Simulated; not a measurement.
The system is Pr3Hf.

```
CELL_PARAMETERS angstrom
-2.52539 2.52539 4.97672
2.52539 -2.52539 4.97672
2.52539 2.52539 -4.97672
ATOMIC_POSITIONS crystal
Hf 0.00000 0.00000 0.00000
Pr 0.50000 0.50000 0.00000
Pr 0.25000 0.75000 0.50000
Pr 0.75000 0.25000 0.50000
```

The cell comes from a database or a generator and needn't be the stable form of this composition.

Alike in all runs: program unnamed; functional PBE; potentials or basis built-in PAW; cutoff 420 eV (not typed: the program's choice for these potentials); k mesh 6 × 6 × 6; occupations fermi-dirac, width 0.05 eV.

Starts and where they ended:

```csv
start,free energy over the lowest (meV/atom),net moment (μB),site or absolute moments (μB),gap
"collinear spin, ferromagnetic start of up to 4 μB; fixed moment 12",149.1,12.00,"Hf +1.20; Pr +2.90, +2.89",-
"collinear spin, ferromagnetic start of up to 2.5 μB; fixed moment 7.5",0.0,7.50,"Hf +0.04; Pr +2.33, +2.27",-
"collinear spin, ferromagnetic start of up to 3 μB; fixed moment 9",13.6,9.00,"Hf +0.44; Pr +2.50, +2.48",-
"collinear spin, ferromagnetic start of up to 1 μB; fixed moment 3",145.2,3.00,"Hf -0.72; Pr +0.73, +1.77",-
"collinear spin, ferromagnetic start of up to 1.5 μB; fixed moment 4.5",81.3,4.50,"Hf -0.58; Pr +1.89, +1.77",-
"collinear spin, program default start; fixed moment 0",344.0,0.00,-,-
"collinear spin, ferromagnetic start of up to 0.5 μB; fixed moment 1.5",1.0,1.50,"Hf -0.23; Pr -2.27, +2.07",-
"collinear spin, ferromagnetic start of up to 2 μB; fixed moment 6",2.8,6.00,"Hf -0.37; Pr +2.10, +2.08",-
```

All polarised runs hold their moment fixed, so the table maps the energy against it. A still lower state may exist.

Caveats: the magnetic or orbital state may not be the lowest; the total moment is fixed, so each spin has its own Fermi level; without U or exact exchange the f levels are misplaced, which can shift volumes; the starting moments weren't kept (some runs).

Run times: 8 timed runs behind this (PBE single point; inputs of 4 atoms) took 7.3 to 65 s of wall time each (median 18 s), on 2 threads of AMD EPYC 9R45 (Zen 5). Launch command: `dft run input.yaml --threads 2 --pin off --max-ram 5632MiB --backend cpu --events-out ev --progress --plain --runs-dir out`. The hosts were shared, so the times are rough. The program was a development build.
